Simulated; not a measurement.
# AlAu: a listed cell, distorted in several ways, part 2 of 2

Aim: see how energy, forces, stress and gap of AlAu answer to moves of single atoms, random distortions, further strains and shifts, swapped elements, distortions that keep the symmetry. Nothing is relaxed unless a step says so.

DFT PBEsol, scalar-relativistic, plane waves, PAW. Earlier steps stand in the parts before.

### 6 One atom moved

What differs from the listed cell: atom 2 (Au) moved by 0.22 Å.

Contents of input.yaml:

```yaml
crystal:
  lattice:
    - [3.223942, 0.0, 0.0]
    - [0.0, 3.223942, 0.0]
    - [0.0, 0.0, 3.223942]
  atoms:
    - { symbol: Al, position: [0.0, 0.0, 0.0] }
    - { symbol: Au, position: [0.4811597107, 0.5215946813, 0.5636332788] }
basis:
  ecutwfc: 420
kpoints:
  mp_grid: { grid: [12, 12, 12] }
hamiltonian:
  xc: pbesol
scf:
  occupations: { method: gaussian, width: 0.1 }
output:
  forces: true
  stress: true
  eigenvalues: true
```

The run is started by

```sh
> dft run input.yaml --threads 1 --pin off --max-ram 1331MiB --backend cpu --events-out ev --progress --plain --runs-dir out
```

The program printed, cut to the lines that bear on the results:

```text
Warning: RAYON_NUM_THREADS=1 ignored (pool sized by the plan → 1); use --threads N
[...]
Pseudopotentials: kind: paw
Pseudopotential: Al, paw, valence charge 3, recommended cutoff 420 eV (normal), Al.paw
Pseudopotential: Au, paw, valence charge 19, recommended cutoff 420 eV (normal), Au.paw
Functional definition: PBEsol
[...]
Crystal: 2 atoms, lattice volume = 33.509 Å³
Basis set: ecut = 420 eV, 691 PW (Γ), exchange–correlation on 48×48×48 points (8 copies of the dense FFT grid, shifted against one another)
Bands: 15, of which v1, the nominal top of the filled ones, is band 11 counted from 1 (10 counted from 0)
Symmetry: 1 space group operations
Space group: P1 (ITA 1), of the structure as read, at distance tolerance 3.2e-5 Å
k-points: 868 of 1728 (time reversal used)
[...]
SCF iter   1: F=—  HF=-13532.155896 eV  |F-HF|=—  |Δ(HF+E_count)|=         —  Δρ=4.07e-3  dr2=5.75e-3  ethr=1.77e-3  ⟨swp⟩=4.5  Hψ=60262  notcnv=0
[...]
SCF iter   7: F=-13532.154446 eV  HF=-13532.154446 eV  |F-HF|=4.40e-10  |Δ(HF+E_count)|=   1.91e-8  Δρ=2.38e-6  dr2=1.31e-9  ethr=4.55e-10  ⟨swp⟩=4.3  Hψ=41904  notcnv=0
[...]
SCF converged after 7 iterations
Free energy (F): -13532.154446 eV
[...]
E sigma→0 (E₀):  -13532.152452 eV
Entropy (-TS):   -0.003987 eV (-1.994 meV/atom)
Fermi energy:    15.048548 eV
[...]
--- Forces (eV/Å), atoms counted from 1 ---
  atom   1  Al    -0.12837719     0.14608548     0.34836224
  atom   2  Au     0.12837527    -0.14608323    -0.34835311
[...]
--- Stress (GPa, compression-positive) ---
       -3.190172      -0.414291      -1.050151
       -0.414291      -3.225547       1.198991
       -1.050151       1.198991      -4.010440
  P = ⅓ Tr σ = -3.4754 GPa (-34.754 kbar)
--- Band table (eV; the first three rows and the last of 868) ---
  k-point 0: bands = ["-91.7613", "-43.1319", "-43.1268", "-43.1117", "3.7421", "8.4337", "8.4552", "10.2980", "10.3601", "10.3665", "17.9294", "17.9330", "18.0127", "21.6286", "22.4148"]
[...]
```

Wall time 66 s (1 thread of an x86-64 CPU, shared host); peak memory 0.75 GiB.

### 7 A change within the space group

Against the listed cell: strain xx, yy, zz, yz, xz, xy = -3.5, -3.5, -3.5, +0.0, +0.0, +0.0 %.

Contents of input.yaml:

```yaml
crystal:
  lattice:
    - [3.1098144532, 0.0, 0.0]
    - [0.0, 3.1098144532, 0.0]
    - [0.0, 0.0, 3.1098144532]
  atoms:
    - { symbol: Al, position: [0.0, 0.0, 0.0] }
    - { symbol: Au, position: [0.5, 0.5, 0.5] }
basis:
  ecutwfc: 420
kpoints:
  mp_grid: { grid: [14, 14, 14] }
hamiltonian:
  xc: pbesol
scf:
  occupations: { method: gaussian, width: 0.1 }
output:
  forces: true
  stress: true
  eigenvalues: true
  populations: true
```

The run is started by

```sh
> dft run input.yaml --threads 1 --pin off --max-ram 1331MiB --backend cpu --events-out ev --progress --plain --runs-dir out
```

The program printed, cut to the lines that bear on the results:

```text
Warning: RAYON_NUM_THREADS=1 ignored (pool sized by the plan → 1); use --threads N
[...]
Pseudopotentials: kind: paw
Pseudopotential: Al, paw, valence charge 3, recommended cutoff 420 eV (normal), Al.paw
Pseudopotential: Au, paw, valence charge 19, recommended cutoff 420 eV (normal), Au.paw
Functional definition: PBEsol
[...]
Crystal: 2 atoms, lattice volume = 30.075 Å³
Basis set: ecut = 420 eV, 619 PW (Γ), exchange–correlation on 48×48×48 points (8 copies of the dense FFT grid, shifted against one another)
Bands: 15, of which v1, the nominal top of the filled ones, is band 11 counted from 1 (10 counted from 0)
Symmetry: 48 space group operations
Space group: Pm-3m (ITA 221), of the structure as read, at distance tolerance 3.1e-5 Å
k-points: 120 of 2744
[...]
SCF iter   1: F=—  HF=-13532.157837 eV  |F-HF|=—  |Δ(HF+E_count)|=         —  Δρ=4.33e-3  dr2=6.13e-3  ethr=1.77e-3  ⟨swp⟩=4.7  Hψ=8372  notcnv=0
[...]
SCF converged after 6 iterations
Free energy (F): -13532.156095 eV
[...]
E sigma→0 (E₀):  -13532.154590 eV
Entropy (-TS):   -0.003010 eV (-1.505 meV/atom)
Fermi energy:    17.496711 eV
[...]
--- Forces (eV/Å), atoms counted from 1 ---
  atom   1  Al    -0.00000000     0.00000000     0.00000000
  atom   2  Au     0.00000000    -0.00000000     0.00000000
[...]
--- Stress (GPa, compression-positive) ---
        9.857721      -0.000000       0.000000
       -0.000000       9.857721       0.000000
        0.000000      -0.000000       9.857721
  P = ⅓ Tr σ = 9.8577 GPa (98.577 kbar)
--- Band table (eV; the first three rows and the last of 120) ---
  k-point 0: bands = ["-89.9113", "-41.2765", "-41.2765", "-41.2765", "4.9604", "9.9512", "9.9512", "12.2669", "12.2669", "12.2669", "20.2318", "20.2318", "20.2318", "24.9654", "24.9654"]
[...]
--- Löwdin populations: 2 sites ---
  site symbol       q [e]
     0     Al      3.4134
     1     Au     18.3953
  spilling = 0.008694 (of n_electrons = 22.000000)
```

Wall time 10 s (1 thread of an x86-64 CPU, shared host); peak memory 0.34 GiB.

Site by site:

```tsv
atom	Löwdin electrons
Al1	3.41
Au2	18.40
```

The Löwdin counts miss 0.19 of the 22 electrons, which the atomic orbitals do not span, so they are no charges.

### 8 Substitution of an element, cell strained: Au → Ir, first probe

The change: Ir takes all sites of Au, and lengths are scaled by 1.012 as a first guess of the size; strain xx, yy, zz, yz, xz, xy = +0.2, +0.2, +0.2, +0.0, +0.0, +0.0 %.

Contents of input.yaml:

```yaml
crystal:
  lattice:
    - [3.2695990401, 0.0, 0.0]
    - [0.0, 3.2695990401, 0.0]
    - [0.0, 0.0, 3.2695990401]
  atoms:
    - { symbol: Al, position: [0.0, 0.0, 0.0] }
    - { symbol: Ir, position: [0.5, 0.5, 0.5] }
basis:
  ecutwfc: 420
kpoints:
  mp_grid: { grid: [6, 6, 6] }
hamiltonian:
  xc: pbesol
scf:
  occupations: { method: gaussian, width: 0.1 }
output:
  forces: true
  stress: true
  eigenvalues: true
```

The run is started by

```sh
> dft run input.yaml --threads 1 --pin off --max-ram 1331MiB --backend cpu --events-out ev --progress --plain --runs-dir out
```

The program printed, cut to the lines that bear on the results:

```text
Warning: RAYON_NUM_THREADS=1 ignored (pool sized by the plan → 1); use --threads N
[...]
Pseudopotentials: kind: paw
Pseudopotential: Al, paw, valence charge 3, recommended cutoff 420 eV (normal), Al.paw
Pseudopotential: Ir, paw, valence charge 17, recommended cutoff 420 eV (normal), Ir.paw
Functional definition: PBEsol
[...]
Crystal: 2 atoms, lattice volume = 34.953 Å³
Basis set: ecut = 420 eV, 691 PW (Γ), exchange–correlation on 48×48×48 points (8 copies of the dense FFT grid, shifted against one another)
Bands: 14, of which v1, the nominal top of the filled ones, is band 10 counted from 1 (9 counted from 0)
Symmetry: 48 space group operations
Space group: Pm-3m (ITA 221), of the structure as read, at distance tolerance 3.3e-5 Å
k-points: 20 of 216
[...]
SCF iter   1: F=—  HF=-12324.237172 eV  |F-HF|=—  |Δ(HF+E_count)|=         —  Δρ=1.99e-3  dr2=8.76e-4  ethr=1.77e-3  ⟨swp⟩=4.3  Hψ=1346  notcnv=0
[...]
SCF iter   6: F=-12324.237320 eV  HF=-12324.237320 eV  |F-HF|=3.64e-12  |Δ(HF+E_count)|=  4.73e-11  Δρ=3.92e-7  dr2=2.12e-11  ethr=1.04e-11  ⟨swp⟩=1.5  Hψ=845  notcnv=0
[...]
SCF converged after 6 iterations
Free energy (F): -12324.237320 eV
[...]
E sigma→0 (E₀):  -12324.233298 eV
Entropy (-TS):   -0.008044 eV (-4.022 meV/atom)
Fermi energy:    13.381197 eV
[...]
--- Forces (eV/Å), atoms counted from 1 ---
  atom   1  Al    -0.00000000    -0.00000000    -0.00000000
  atom   2  Ir     0.00000000     0.00000000     0.00000000
[...]
--- Stress (GPa, compression-positive) ---
      -35.276724       0.000000      -0.000000
        0.000000     -35.276724       0.000000
        0.000000       0.000000     -35.276724
  P = ⅓ Tr σ = -35.2767 GPa (-352.767 kbar)
--- Band table (eV; the first three rows and the last of 20) ---
  k-point 0: bands = ["-78.5930", "-35.4100", "-35.4100", "-35.4100", "3.4404", "9.4640", "9.4640", "12.1382", "12.1382", "12.1382", "17.1308", "17.1308", "17.1308", "21.2673"]
[...]
```

Run time: 3.4 s. Hardware: 1 thread of an x86-64 CPU, shared host; peak memory 0.3 GiB.

### 9 Substitution of an element, cell strained: Au → Ir

Changes to input.yaml since step 8:

```diff
@@ -11,3 +11,3 @@
 kpoints:
-  mp_grid: { grid: [6, 6, 6] }
+  mp_grid: { grid: [14, 14, 14] }
 hamiltonian:
@@ -20 +20,2 @@
   eigenvalues: true
+  populations: true
```

The run is started by

```sh
> dft run input.yaml --threads 1 --pin off --max-ram 1331MiB --backend cpu --events-out ev --progress --plain --runs-dir out
```

The program printed, cut to the lines that bear on the results:

```text
Warning: RAYON_NUM_THREADS=1 ignored (pool sized by the plan → 1); use --threads N
[...]
Pseudopotentials: kind: paw
Pseudopotential: Al, paw, valence charge 3, recommended cutoff 420 eV (normal), Al.paw
Pseudopotential: Ir, paw, valence charge 17, recommended cutoff 420 eV (normal), Ir.paw
Functional definition: PBEsol
[...]
Crystal: 2 atoms, lattice volume = 34.953 Å³
Basis set: ecut = 420 eV, 691 PW (Γ), exchange–correlation on 48×48×48 points (8 copies of the dense FFT grid, shifted against one another)
Bands: 14, of which v1, the nominal top of the filled ones, is band 10 counted from 1 (9 counted from 0)
Symmetry: 48 space group operations
Space group: Pm-3m (ITA 221), of the structure as read, at distance tolerance 3.3e-5 Å
k-points: 120 of 2744
[...]
SCF iter   1: F=—  HF=-12324.254766 eV  |F-HF|=—  |Δ(HF+E_count)|=         —  Δρ=2.49e-3  dr2=1.47e-3  ethr=1.77e-3  ⟨swp⟩=4.2  Hψ=7876  notcnv=0
[...]
SCF converged after 6 iterations
Free energy (F): -12324.254631 eV
[...]
E sigma→0 (E₀):  -12324.252044 eV
Entropy (-TS):   -0.005174 eV (-2.587 meV/atom)
Fermi energy:    13.349904 eV
[...]
--- Forces (eV/Å), atoms counted from 1 ---
  atom   1  Al    -0.00000000     0.00000000    -0.00000000
  atom   2  Ir     0.00000000    -0.00000000    -0.00000000
[...]
--- Stress (GPa, compression-positive) ---
      -35.655924      -0.000000       0.000000
       -0.000000     -35.655924       0.000000
        0.000000       0.000000     -35.655924
  P = ⅓ Tr σ = -35.6559 GPa (-356.559 kbar)
--- Band table (eV; the first three rows and the last of 120) ---
  k-point 0: bands = ["-78.6209", "-35.4346", "-35.4346", "-35.4346", "3.4398", "9.4537", "9.4537", "12.1243", "12.1243", "12.1243", "17.1297", "17.1297", "17.1297", "21.2626"]
[...]
--- Löwdin populations: 2 sites ---
  site symbol       q [e]
     0     Al      3.1068
     1     Ir     16.7317
  spilling = 0.008078 (of n_electrons = 20.000000)
```

Run time: 9.3 s. Hardware: 1 thread of an x86-64 CPU, shared host; peak memory 0.35 GiB.

Per atom:

```tsv
atom	Löwdin electrons
Al1	3.11
Ir2	16.73
```

The Löwdin counts miss 0.16 of the 20 electrons, which the atomic orbitals do not span, so they are no charges.

### 10 Results

What follows sums up all 2 parts.

| step | case | energy (meV/atom) | pressure (GPa) | largest force (eV/Å) | gap on the mesh (eV) |
| --- | --- | --- | --- | --- | --- |
| 2 | random moves and strain, cell strained | +0.0 | -4.1 | 0.06 | 0.00 |
| 3 | a distortion of lower symmetry | -10.9 | 2.1 | 0.00 | 0.00 |
| 4 | a change within a subgroup | +13.0 | 8.3 | 0.29 | 0.00 |
| 5 | a single atom displaced | +1.4 | -5.1 | 0.07 | 0.00 |
| 6 | one atom moved | +21.0 | -3.5 | 0.40 | 0.00 |
| 7 | a change within the space group | +19.9* | 9.9 | 0.00 | 0.00 |
| 9 | substitution of an element, cell strained: Au → Ir | n/a | -35.7 | 0.00 | 0.00 |

Energies are counted from step 2, with the smearing taken to zero; a star marks another k mesh, which can shift energies by itself, so starred rows don't rank against the others. Other atoms or functionals have another zero of energy (n/a). A gap of 0.00 means none on the mesh at this level.

What this shows: Among the distorted cells of the listed formula and level the largest force, 0.40 eV/Å, comes in step 6, shared by 2 atoms. The distorted cells of the listed formula and level show no gap on the mesh. The runs treat Au, Ir without spin-orbit coupling.
